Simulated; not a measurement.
# C3H11SbSi: one molecule under many settings, part 2 of 2

Gaussian basis; the settings change from run to run.

## (6) r2SCAN50/def2-mTZVP

Options: density fitting with def2-universal-jkfit, a grid of angular degree 11, finite nuclei.

File in.yaml:

```yaml
crystal:
  periodic: [false, false, false]
  atoms:
    - {symbol: C, position_ang: [-0.015904, -1.099768, -0.818960]}
    - {symbol: C, position_ang: [0.909940, -0.102801, -0.150080]}
    - {symbol: C, position_ang: [1.964051, 0.423517, -1.111129]}
    - {symbol: Sb, position_ang: [-0.117210, 1.610733, 0.755656]}
    - {symbol: Si, position_ang: [-1.984733, 0.266319, 1.903641]}
    - {symbol: H, position_ang: [0.563405, -1.918325, -1.263559]}
    - {symbol: H, position_ang: [-0.590621, -0.629978, -1.622030]}
    - {symbol: H, position_ang: [-0.727956, -1.543205, -0.120069]}
    - {symbol: H, position_ang: [1.406781, -0.579148, 0.701887]}
    - {symbol: H, position_ang: [2.659517, 1.113410, -0.627251]}
    - {symbol: H, position_ang: [2.550587, -0.404054, -1.526377]}
    - {symbol: H, position_ang: [1.504904, 0.949155, -1.953948]}
    - {symbol: H, position_ang: [-1.095519, 1.896563, -0.620891]}
    - {symbol: H, position_ang: [-1.356811, -0.678412, 2.869135]}
    - {symbol: H, position_ang: [-2.865408, 1.192485, 2.664920]}
    - {symbol: H, position_ang: [-2.828123, -0.519292, 0.963356]}
basis:
  gaussian: {orbitals: def2-mTZVP, fitting: {mean_field: def2-universal-jkfit}, final_grid: {core_spheres: 5, valence_spheres: 4, degree: 11}, nuclear_model: gaussian}
hamiltonian: {xc: {name: r2SCAN50}}
output: {forces: true}
```

Started as:

```sh
$ dft run in.yaml --threads 4 --pin off --events-out ev --progress --plain --max-ram 11315MiB
```

The log of the run, shortened:

```text
Functional definition: r2SCAN50
  name "r2SCAN50"
  cite "Bursch, Neugebauer, Ehlert & Grimme, J. Chem. Phys. 156, 134105 (2022) doi:10.1063/5.0086040"
  cite "Furness, Kaplan, Ning, Perdew & Sun, J. Phys. Chem. Lett. 11, 8208 (2020) doi:10.1021/acs.jpclett.0c02405"
  cite "Furness, Kaplan, Ning, Perdew & Sun, J. Phys. Chem. Lett. 11, 9248 (2020) doi:10.1021/acs.jpclett.0c03077"
  parent r2scan
[...]
769 factors; integrals over basis functions are off by at most 6.9e-1 eV
[...]
mean field -17703.85826752 eV, -650.6047912252 hartree, gradient 2.8e-5 eV, S^2 0.000000; 0 other end points of the search recorded, 0 dependent functions left out
[...]
reference -17703.85827414 eV, -650.6047914687 hartree; 33, 33 occupied and 115, 115 virtual orbitals, 769 factors
Total energy: -17703.85827414 eV, -650.6047914687 hartree
[...]
Atom 6 at    -0.590621    -0.629978    -1.622030 Å, force     0.151584    -0.170317     0.220719 eV/Å
Atom 7 at    -0.727956    -1.543205    -0.120069 Å, force     0.166421     0.096997    -0.231162 eV/Å
Atom 8 at     1.406781    -0.579148     0.701887 Å, force    -0.099999     0.120653    -0.280613 eV/Å
Atom 9 at     2.659517     1.113410    -0.627251 Å, force    -0.171749    -0.209532    -0.138555 eV/Å
Atom 10 at     2.550587    -0.404054    -1.526377 Å, force    -0.162487     0.207320     0.114548 eV/Å
Atom 11 at     1.504904     0.949155    -1.953948 Å, force     0.159985    -0.171723     0.257738 eV/Å
Atom 12 at    -1.095519     1.896563    -0.620891 Å, force     0.080608     0.006464     0.098604 eV/Å
Atom 13 at    -1.356811    -0.678412     2.869135 Å, force    -0.100338     0.143735    -0.143680 eV/Å
Atom 14 at    -2.865408     1.192485     2.664920 Å, force     0.104559    -0.143276    -0.092578 eV/Å
Atom 15 at    -2.828123    -0.519292     0.963356 Å, force     0.135951     0.122101     0.103423 eV/Å
Dipole moment:     0.152245    -0.148923    -0.098883 e Å
```

Run time: 2.3 s. Hardware: 4 threads of Arm Neoverse V2, shared host.

Largest force 0.349 eV/Å, dipole 1.13 D.

## (7) revPBE0/def2-TZVPD

Set apart from the defaults: atoms shaken by 0.08 Å, finite nuclei, the search for lower states set to off.

File in.yaml:

```yaml
crystal:
  periodic: [false, false, false]
  atoms:
    - {symbol: C, position_ang: [-0.109681, -1.011499, -0.620654]}
    - {symbol: C, position_ang: [0.797054, -0.034023, -0.104644]}
    - {symbol: C, position_ang: [2.033818, 0.436623, -1.130072]}
    - {symbol: Sb, position_ang: [-0.169257, 1.673164, 0.729759]}
    - {symbol: Si, position_ang: [-1.949490, 0.276212, 1.990488]}
    - {symbol: H, position_ang: [0.651556, -2.000279, -1.334861]}
    - {symbol: H, position_ang: [-0.710645, -0.567640, -1.744509]}
    - {symbol: H, position_ang: [-0.751259, -1.443642, -0.164721]}
    - {symbol: H, position_ang: [1.438874, -0.686185, 0.778242]}
    - {symbol: H, position_ang: [2.646881, 1.100321, -0.703773]}
    - {symbol: H, position_ang: [2.644195, -0.401614, -1.555779]}
    - {symbol: H, position_ang: [1.615713, 0.816330, -1.909317]}
    - {symbol: H, position_ang: [-1.145499, 1.860828, -0.584722]}
    - {symbol: H, position_ang: [-1.359514, -0.664376, 2.951954]}
    - {symbol: H, position_ang: [-2.838137, 1.150641, 2.665970]}
    - {symbol: H, position_ang: [-2.772259, -0.447277, 1.000644]}
basis:
  gaussian: {orbitals: def2-TZVPD, nuclear_model: gaussian}
hamiltonian: {xc: {name: revPBE0}}
scf: {lower_state_search: off}
output: {forces: true}
```

Launched as before.

The log of the run, shortened:

```text
Functional definition: revPBE0
  name "revPBE0"
  cite "Zhang & Yang, Phys. Rev. Lett. 80, 890 (1998) doi:10.1103/PhysRevLett.80.890"
  cite "Adamo & Barone, J. Chem. Phys. 110, 6158 (1999) doi:10.1063/1.478522"
  cite "Perdew, Burke & Ernzerhof, Phys. Rev. Lett. 77, 3865 (1996) doi:10.1103/PhysRevLett.77.3865"
[...]
1862 factors; their error is unknown
[...]
mean field -17701.47266990 eV, -650.5171221298 hartree, gradient 5.2e-6 eV, S^2 0.000000; 0 other end points of the search recorded, 0 dependent functions left out
[...]
reference -17701.47272733 eV, -650.5171242401 hartree; 33, 33 occupied and 276, 276 virtual orbitals, 1862 factors
Total energy: -17701.47272733 eV, -650.5171242401 hartree
Atom 0 at    -0.109681    -1.011499    -0.620654 Å, force     7.727766     2.649865   -13.940589 eV/Å
[...]
Atom 8 at     1.438874    -0.686185     0.778242 Å, force    -1.751580     2.200009    -1.792385 eV/Å
Atom 9 at     2.646881     1.100321    -0.703773 Å, force     2.328558     2.582907     1.948968 eV/Å
Atom 10 at     2.644195    -0.401614    -1.555779 Å, force    -0.580757     0.169754     0.871366 eV/Å
Atom 11 at     1.615713     0.816330    -1.909317 Å, force    -2.842335     2.824446    -5.093398 eV/Å
Atom 12 at    -1.145499     1.860828    -0.584722 Å, force    -0.671008     0.099792    -0.800792 eV/Å
Atom 13 at    -1.359514    -0.664376     2.951954 Å, force     0.217632    -0.225605     0.198783 eV/Å
Atom 14 at    -2.838137     1.150641     2.665970 Å, force    -0.841076     0.926676     0.801089 eV/Å
Atom 15 at    -2.772259    -0.447277     1.000644 Å, force    -0.101951    -0.278292    -0.086244 eV/Å
Dipole moment:     0.109338    -0.015007    -0.019359 e Å
Checks for a lower state left out: stability, starts, cluster_reference, orbital_swaps, neighbouring_geometries, increment
```

Run time: 9.5 s. Hardware: 4 threads of Arm Neoverse V2, shared host; peak memory 1.2 GiB.

Largest force 16.158 eV/Å, dipole 0.54 D.

## (8) B97M-V/def2-TZVP

This run has unrestricted orbitals.

File in.yaml:

```yaml
crystal:
  periodic: [false, false, false]
  atoms:
    - {symbol: C, position_ang: [-0.015904, -1.099768, -0.818960]}
    - {symbol: C, position_ang: [0.909940, -0.102801, -0.150080]}
    - {symbol: C, position_ang: [1.964051, 0.423517, -1.111129]}
    - {symbol: Sb, position_ang: [-0.117210, 1.610733, 0.755656]}
    - {symbol: Si, position_ang: [-1.984733, 0.266319, 1.903641]}
    - {symbol: H, position_ang: [0.563405, -1.918325, -1.263559]}
    - {symbol: H, position_ang: [-0.590621, -0.629978, -1.622030]}
    - {symbol: H, position_ang: [-0.727956, -1.543205, -0.120069]}
    - {symbol: H, position_ang: [1.406781, -0.579148, 0.701887]}
    - {symbol: H, position_ang: [2.659517, 1.113410, -0.627251]}
    - {symbol: H, position_ang: [2.550587, -0.404054, -1.526377]}
    - {symbol: H, position_ang: [1.504904, 0.949155, -1.953948]}
    - {symbol: H, position_ang: [-1.095519, 1.896563, -0.620891]}
    - {symbol: H, position_ang: [-1.356811, -0.678412, 2.869135]}
    - {symbol: H, position_ang: [-2.865408, 1.192485, 2.664920]}
    - {symbol: H, position_ang: [-2.828123, -0.519292, 0.963356]}
basis:
  gaussian: {orbitals: def2-TZVP}
magnetization: {spin_polarized: true, initial_magnetization: 0}
hamiltonian: {xc: {name: B97M-V}}
```

The command is unchanged.

The log of the run, shortened:

```text
Functional definition: B97M-V
  name "B97M-V"
  cite "Mardirossian & Head-Gordon, J. Chem. Phys. 142, 074111 (2015) doi:10.1063/1.4907719"
  cite "Becke, J. Chem. Phys. 107, 8554 (1997) doi:10.1063/1.475007"
  cite "Vydrov & Van Voorhis, J. Chem. Phys. 133, 244103 (2010) doi:10.1063/1.3521275"
  # Of w^i u^j: cxij and so on, Table III.
[...]
  gx(w, u) = cx00 + cx01*u + cx02*u^2 + (cx10 + cx11*u)*w
  gss(w, u) = css00 + css02*u^2 + css10*w + (css32*w^3 + css42*w^4)*u^2
  gos(w, u) = cos00 + cos01*u + cos03*u^3 + cos10*w + cos32*w^3*u^2
[...]
      + integral(e_c_pw_mod_opposite_spin*gos(b97_w_opposite, b97_u_opposite)) + vv10(b, c)
1659 factors; their error is unknown
[...]
mean field -17705.17014611 eV, -650.6530018743 hartree, gradient 5.0e-5 eV, S^2 0.000000; 0 other end points of the search recorded, 0 dependent functions left out
reference -17705.17022521 eV, -650.6530047811 hartree; 33, 33 occupied and 213, 213 virtual orbitals, 1659 factors
Total energy: -17705.17022521 eV, -650.6530047811 hartree
```

Wall time 30 s (4 threads of Arm Neoverse V2, shared host).

⟨S²⟩ 0.000.

## (9) B3LYP/def2-mTZVPP

in.yaml: that of step 8 with these lines changed.

```diff
@@ -20,4 +20,4 @@
 basis:
-  gaussian: {orbitals: def2-TZVP}
-magnetization: {spin_polarized: true, initial_magnetization: 0}
-hamiltonian: {xc: {name: B97M-V}}
+  gaussian: {orbitals: def2-mTZVPP}
+hamiltonian: {xc: {name: B3LYP}}
+output: {forces: true}
```

Same command.

The log of the run, shortened:

```text
Functional definition: B3LYP
  name "B3LYP"
  cite "Stephens, Devlin, Chabalowski & Frisch, J. Phys. Chem. 98, 11623 (1994) doi:10.1021/j100096a001"
  cite "Becke, Phys. Rev. A 38, 3098 (1988) doi:10.1103/PhysRevA.38.3098"
  cite "Lee, Yang & Parr, Phys. Rev. B 37, 785 (1988) doi:10.1103/PhysRevB.37.785"
  cite "Vosko, Wilk & Nusair, Can. J. Phys. 58, 1200 (1980) doi:10.1139/p80-159"
[...]
1724 factors; integrals over basis functions are off by at most 1.0e-3 eV
[...]
mean field -17709.84911371 eV, -650.8249507618 hartree, gradient 2.7e-5 eV, S^2 0.000000; 0 other end points of the search recorded, 0 dependent functions left out
[...]
reference -17709.84943641 eV, -650.8249626210 hartree; 33, 33 occupied and 142, 142 virtual orbitals, 1724 factors
Total energy: -17709.84943641 eV, -650.8249626210 hartree
[...]
Atom 6 at    -0.590621    -0.629978    -1.622030 Å, force    -0.003471    -0.020763    -0.006695 eV/Å
Atom 7 at    -0.727956    -1.543205    -0.120069 Å, force     0.010748    -0.020447    -0.027837 eV/Å
Atom 8 at     1.406781    -0.579148     0.701887 Å, force     0.005856    -0.018585    -0.047210 eV/Å
Atom 9 at     2.659517     1.113410    -0.627251 Å, force     0.021544     0.000126    -0.011236 eV/Å
Atom 10 at     2.550587    -0.404054    -1.526377 Å, force     0.021571     0.011828    -0.009144 eV/Å
Atom 11 at     1.504904     0.949155    -1.953948 Å, force     0.019824     0.002507    -0.012989 eV/Å
Atom 12 at    -1.095519     1.896563    -0.620891 Å, force    -0.040242     0.032063    -0.070275 eV/Å
Atom 13 at    -1.356811    -0.678412     2.869135 Å, force    -0.058704     0.055922    -0.052011 eV/Å
Atom 14 at    -2.865408     1.192485     2.664920 Å, force     0.042870    -0.061250    -0.038066 eV/Å
Atom 15 at    -2.828123    -0.519292     0.963356 Å, force     0.041278     0.048172     0.075245 eV/Å
Dipole moment:     0.154030    -0.136181    -0.105114 e Å
```

Run time: 4.4 s. Hardware: 4 threads of Arm Neoverse V2, shared host.

Largest force 0.523 eV/Å, dipole 1.11 D.

## (10) All runs side by side

```csv
level,charge,multiplicity,geometry,functions,energy (eV),time
B2GP-PLYP/def2-mTZVPP,0,1,"shaken, point charge",175,-17684.800,16 s
B3LYP5/def2-SVPD,0,1,relaxed,204,-17697.167,26 s
SVWN5/def2-mTZVPP,0,3,relaxed,175,-17629.415,5.5 s
HSE06/def2-TZVP,1,2,relaxed,246,-17691.284,19 s
r2SCAN50/def2-mTZVP,0,1,relaxed,148,-17703.858,2.3 s
revPBE0/def2-TZVPD,0,1,shaken,309,-17701.473,9.5 s
B97M-V/def2-TZVP,0,1,relaxed,246,-17705.170,30 s
B3LYP/def2-mTZVPP,0,1,relaxed,175,-17709.849,4.4 s
```

## (11) What came out

What follows sums up all 2 parts.

| quantity | value |
| --- | --- |
| runs | 8 |
| quickest | r2SCAN50/def2-mTZVP, 2.3 s |
| slowest | B97M-V/def2-TZVP, 30 s |
| spread of total energies, same state and geometry | 12.7 eV |
| dipole, same state and geometry | 1.11 to 1.13 D |

In words: Run time spans a factor of 13, from r2SCAN50/def2-mTZVP to B97M-V/def2-TZVP. The jobs differ in tasks and options as well as level. Total energies at one charge and spin differ by 13 eV between levels, so only differences within one level mean anything. At the PBE0-D4/def2-TZVP geometry and in the same state, the sound runs without point charges leave forces up to 0.52 eV/Å (B3LYP/def2-mTZVPP), against 16.2 eV/Å where the atoms were moved.
